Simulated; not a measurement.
# Ionising plutonium step by step, Pu⁷²⁺ to Pu⁹³⁺

Wanted: the ionisation ladder of plutonium and its errors against NIST. Each value is a difference of total energies (Δ-SCF).

Method: scalar-relativistic Kohn-Sham, exchange-only LDA, spin-polarised, spherical densities, point nucleus; open shells are filled with parallel spins first. Code: a radial shooting solver on a logarithmic mesh, Libxc functionals.

### Step 1. What is computed

| Property | Result |
| --- | --- |
| element | plutonium (Z = 94) |
| charges | 72 to 93 |
| first configuration | [Ar] 3d4 |
| last configuration | 1s1 |

Outer shells as boxes (Hund's rule):

Pu⁷²⁺
```
[Ar] core
3d [↑ ][↑ ][↑ ][↑ ][  ]
```

Pu⁹³⁺
```
1s [↑ ]
```

### Step 2. Pu⁷²⁺, [Ar] 3d4

Input:

```text
Z 94
configuration [Ar] 3d4
relativity scalar-relativistic
functional lda,
spin polarised
nucleus point
c 137.035999084
```

### Step 3. Pu⁷³⁺, [Ar] 3d3

Input:

```text
Z 94
configuration [Ar] 3d3 4s0 4p0
relativity scalar-relativistic
functional lda,
spin polarised
nucleus point
c 137.035999084
```

### Step 4. Pu⁷⁴⁺, [Ar] 3d2

Input:

```text
Z 94
configuration [Ar] 3d2 4s0 4p0
relativity scalar-relativistic
functional lda,
spin polarised
nucleus point
c 137.035999084
```

### Step 5. Pu⁷⁵⁺, [Ar] 3d1

Input:

```text
Z 94
configuration [Ar] 3d1
relativity scalar-relativistic
functional lda,
spin polarised
nucleus point
c 137.035999084
```

### Step 6. Pu⁷⁶⁺, [Ar]

Input:

```text
Z 94
configuration [Ar]
relativity scalar-relativistic
functional lda,
spin polarised
nucleus point
c 137.035999084
```

### Step 7. Pu⁷⁷⁺, [Ne] 3s2 3p5

Input:

```text
Z 94
configuration [Ne] 3s2 3p5 4s0 3d0
relativity scalar-relativistic
functional lda,
spin polarised
nucleus point
c 137.035999084
```

### Step 8. Pu⁷⁸⁺, [Ne] 3s2 3p4

Input:

```text
Z 94
configuration [Ne] 3s2 3p4
relativity scalar-relativistic
functional lda,
spin polarised
nucleus point
c 137.035999084
```

### Step 9. Pu⁷⁹⁺, [Ne] 3s2 3p3

Input:

```text
Z 94
configuration [Ne] 3s2 3p3
relativity scalar-relativistic
functional lda,
spin polarised
nucleus point
c 137.035999084
```

### Step 10. Pu⁸⁰⁺, [Ne] 3s2 3p2

Input:

```text
Z 94
configuration [Ne] 3s2 3p2
relativity scalar-relativistic
functional lda,
spin polarised
nucleus point
c 137.035999084
```

### Step 11. Pu⁸¹⁺, [Ne] 3s2 3p1

Input:

```text
Z 94
configuration [Ne] 3s2 3p1
relativity scalar-relativistic
functional lda,
spin polarised
nucleus point
c 137.035999084
```

### Step 12. Pu⁸²⁺, [Ne] 3s2

Input:

```text
Z 94
configuration [Ne] 3s2 3p0 4s0
relativity scalar-relativistic
functional lda,
spin polarised
nucleus point
c 137.035999084
```

### Step 13. Pu⁸³⁺, [Ne] 3s1

Input:

```text
Z 94
configuration [Ne] 3s1
relativity scalar-relativistic
functional lda,
spin polarised
nucleus point
c 137.035999084
```

### Step 14. Pu⁸⁴⁺, [Ne]

Input:

```text
Z 94
configuration [Ne]
relativity scalar-relativistic
functional lda,
spin polarised
nucleus point
c 137.035999084
```

### Step 15. Pu⁸⁵⁺, [He] 2s2 2p5

Input:

```text
Z 94
configuration [He] 2s2 2p5
relativity scalar-relativistic
functional lda,
spin polarised
nucleus point
c 137.035999084
```

### Step 16. Pu⁸⁶⁺, [He] 2s2 2p4

Input:

```text
Z 94
configuration [He] 2s2 2p4 3s0 3p0
relativity scalar-relativistic
functional lda,
spin polarised
nucleus point
c 137.035999084
```

### Step 17. Pu⁸⁷⁺, [He] 2s2 2p3

Input:

```text
Z 94
configuration [He] 2s2 2p3
relativity scalar-relativistic
functional lda,
spin polarised
nucleus point
c 137.035999084
```

### Step 18. Pu⁸⁸⁺, [He] 2s2 2p2

Input:

```text
Z 94
configuration [He] 2s2 2p2 3s0 3p0
relativity scalar-relativistic
functional lda,
spin polarised
nucleus point
c 137.035999084
```

### Step 19. Pu⁸⁹⁺, [He] 2s2 2p1

Input:

```text
Z 94
configuration [He] 2s2 2p1 3s0 3p0
relativity scalar-relativistic
functional lda,
spin polarised
nucleus point
c 137.035999084
```

### Step 20. Pu⁹⁰⁺, [He] 2s2

Input:

```text
Z 94
configuration [He] 2s2
relativity scalar-relativistic
functional lda,
spin polarised
nucleus point
c 137.035999084
```

### Step 21. Pu⁹¹⁺, [He] 2s1

Input:

```text
Z 94
configuration [He] 2s1
relativity scalar-relativistic
functional lda,
spin polarised
nucleus point
c 137.035999084
```

### Step 22. Pu⁹²⁺, [He]

Input:

```text
Z 94
configuration [He]
relativity scalar-relativistic
functional lda,
spin polarised
nucleus point
c 137.035999084
```

### Step 23. Pu⁹³⁺, 1s1

Input:

```text
Z 94
configuration 1s1
relativity scalar-relativistic
functional lda,
spin polarised
nucleus point
c 137.035999084
```

Before running it: what results should come out? Wanted: for each run, species; configuration; Δ-SCF; −ε(HOMO); NIST; error.

The runs gave:

| species | configuration | Δ-SCF (eV) | −ε(HOMO) (eV) | NIST (eV) | error (%) |
| --- | --- | --- | --- | --- | --- |
| Pu⁷²⁺ | [Ar] 3d4 | 9019.9 | 8933.8 | 9130 (theory) | -1.2 |
| Pu⁷³⁺ | [Ar] 3d3 | 9203.0 | 9116.5 | 9310 (theory) | -1.1 |
| Pu⁷⁴⁺ | [Ar] 3d2 | 9386.8 | 9300.0 | 9520 (theory) | -1.4 |
| Pu⁷⁵⁺ | [Ar] 3d1 | 9571.0 | 9484.1 | 9700 (theory) | -1.3 |
| Pu⁷⁶⁺ | [Ar] | 10526.8 | 10452.6 | 10230 (theory) | +2.9 |
| Pu⁷⁷⁺ | [Ne] 3s2 3p5 | 10690.2 | 10616.4 | 10390 (theory) | +2.9 |
| Pu⁷⁸⁺ | [Ne] 3s2 3p4 | 10850.9 | 10778.4 | 10570 (theory) | +2.7 |
| Pu⁷⁹⁺ | [Ne] 3s2 3p3 | 11060.9 | 10984.0 | 10730 (theory) | +3.1 |
| Pu⁸⁰⁺ | [Ne] 3s2 3p2 | 11227.3 | 11150.8 | 12060 (theory) | -6.9 |
| Pu⁸¹⁺ | [Ne] 3s2 3p1 | 11391.1 | 11315.8 | 12260 (theory) | -7.1 |
| Pu⁸²⁺ | [Ne] 3s2 | 12707.4 | 12637.6 | 12660 (theory) | +0.4 |
| Pu⁸³⁺ | [Ne] 3s1 | 12892.4 | 12821.5 | 12840 (theory) | +0.4 |
| Pu⁸⁴⁺ | [Ne] | 27605 | 27399 | 26480 (theory) | +4.2 |
| Pu⁸⁵⁺ | [He] 2s2 2p5 | 28046 | 27842 | 26920 (theory) | +4.2 |
| Pu⁸⁶⁺ | [He] 2s2 2p4 | 28479 | 28279 | 27400 (theory) | +3.9 |
| Pu⁸⁷⁺ | [He] 2s2 2p3 | 29064 | 28850 | 27840 (theory) | +4.4 |
| Pu⁸⁸⁺ | [He] 2s2 2p2 | 29517 | 29304 | 32800 (theory) | -10.0 |
| Pu⁸⁹⁺ | [He] 2s2 2p1 | 29960 | 29752 | 33400 (theory) | -10.3 |
| Pu⁹⁰⁺ | [He] 2s2 | 34273 | 34103 | 34100 (theory) | +0.5 |
| Pu⁹¹⁺ | [He] 2s1 | 34744 | 34568 | 34626 (theory) | +0.3 |
| Pu⁹²⁺ | [He] | 137044 | 136340 | 136305 (theory) | +0.5 |
| Pu⁹³⁺ | 1s1 | 139042 | 138331 | 138640 (theory) | +0.3 |

**Reading.** Reference values: NIST Atomic Spectra Database (exp. measured, semi-emp. semi-empirical, theory a theoretical value adopted there). Per unit of the charge left behind, the cost jumps most at Pu⁹²⁺ ([He]): from 34744 to 137044 eV. There the highest level belongs to another shell. Minus the highest eigenvalue gives 99 to 100 % of the Δ-SCF value along the ladder. Open shells are spherical and high-spin; term and fine-structure splittings are not resolved. Spin-orbit splitting is averaged out at the scalar-relativistic level. Nuclear size, the Breit interaction and QED, all absent here, shift the 1s and 2s values of heavy ions.

Cost: 22 timed runs behind this needed 0.02 to 0.16 s of wall time each (median 0.1 s), on one thread (processor not recorded).
